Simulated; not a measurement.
# Sn3Bi: tests of the settings

An exercise on one series of results from a longer session: the logs are not shown, and one member is left open.

Method: DFT PBE, scalar-relativistic, plane waves, PAW for the base; runs at other levels say so in their headings and inputs.

1 further run of the same task is left out (set aside as unsound or not needed).

**Starting point**

Symmetry: Fm-3m, No. 225, cubic system. Conventional cell: a = 7.698 Å, b = 7.698 Å, c = 7.698 Å, α = 90.00°, β = 90.00°, γ = 90.00°. Around Sn (site symmetry m-3m) lie 8 Sn at 3.33 Å. Around Sn (site symmetry -43m) lie 4 Sn at 3.33 Å and 4 Bi at 3.33 Å. Around Bi (site symmetry m-3m) lie 8 Sn at 3.33 Å.

Coordinates:

```xyz
4
Lattice="0.0000 3.8490 3.8490 3.8490 0.0000 3.8490 3.8490 3.8490 0.0000" Properties=species:S:1:pos:R:3 pbc="T T T"
Sn    0.0000    0.0000    0.0000
Sn    1.9245    1.9245    1.9245
Sn    5.7735    5.7735    5.7735
Bi    3.8490    3.8490    3.8490
```

Source of the structure: the Materials Project (structure only). It is taken as it stands there.

**The base input**

input.yaml

```yaml
crystal:
  lattice:
    - [0.0, 3.849017, 3.849017]
    - [3.849017, 0.0, 3.849017]
    - [3.849017, 3.849017, 0.0]
  atoms:
    - { symbol: Sn, position: [0.0, 0.0, 0.0] }
    - { symbol: Sn, position: [0.25, 0.25, 0.25] }
    - { symbol: Sn, position: [0.75, 0.75, 0.75] }
    - { symbol: Bi, position: [0.5, 0.5, 0.5] }
basis:
  ecutwfc: 420
kpoints:
  mp_grid: { grid: [10, 10, 10] }
hamiltonian:
  xc: pbe
scf:
  occupations: { method: gaussian, width: 0.1 }
output:
  forces: true
  stress: true
  eigenvalues: true
  populations: true
  write_density: true
  write_potential: true
  elf: true
  volumetric_format: npy
```


Set-up of the first run:

input.yaml

```yaml
crystal:
  lattice:
    - [0.0, 3.849017, 3.849017]
    - [3.849017, 0.0, 3.849017]
    - [3.849017, 3.849017, 0.0]
  atoms:
    - { symbol: Sn, position: [0.0, 0.0, 0.0] }
    - { symbol: Sn, position: [0.25, 0.25, 0.25] }
    - { symbol: Sn, position: [0.75, 0.75, 0.75] }
    - { symbol: Bi, position: [0.5, 0.5, 0.5] }
basis:
  ecutwfc: 420
kpoints:
  mp_grid: { grid: [10, 10, 10] }
hamiltonian:
  xc: lda
scf:
  occupations: { method: gaussian, width: 0.1 }
output:
  forces: true
  stress: true
  eigenvalues: true
relax:
  adjacent_minimum: "off"
  f_tol: 0.01
  max_steps: 60
  cell: { stress_tol: 0.05 }
```

On the command line:

```sh
dft run input.yaml --threads 1 --pin off --max-ram 2560MiB --backend cpu --events-out ev --progress --plain --runs-dir out
```

Steps of the session up to this table: Relaxation, functional: LDA; Relaxing with functional PBEsol; Relaxation, functional: PBE; Relaxation, functional: r2SCAN.

One of the session's tables, all rows but one given; the rest of the session is left out.

```
functional  a (Å)  volume (Å³/atom)
       LDA      ?                 ?
    PBEsol  7.594             27.38
       PBE  7.734             28.92
    r2SCAN  7.680             28.31
```

Q: Estimate the row for LDA from the others.

**Answer.** a (Å): 7.531; volume (Å³/atom): 26.70. In the column «a (Å)» it is the lowest.

Wall time of the runs with 4 atoms in the input, where recorded: PBE single point, 27 s; PBE cell relaxation, 49 s; LDA cell relaxation, 61 s; PBEsol cell relaxation, 64 s; r2SCAN cell relaxation, 1.8 min. They ran on one thread of Arm Neoverse V1 or Intel Xeon at 2.5 GHz (Skylake/Cascade Lake). Each time covers all that its run computed. The hosts were shared, so the times are rough. The program was a development build.
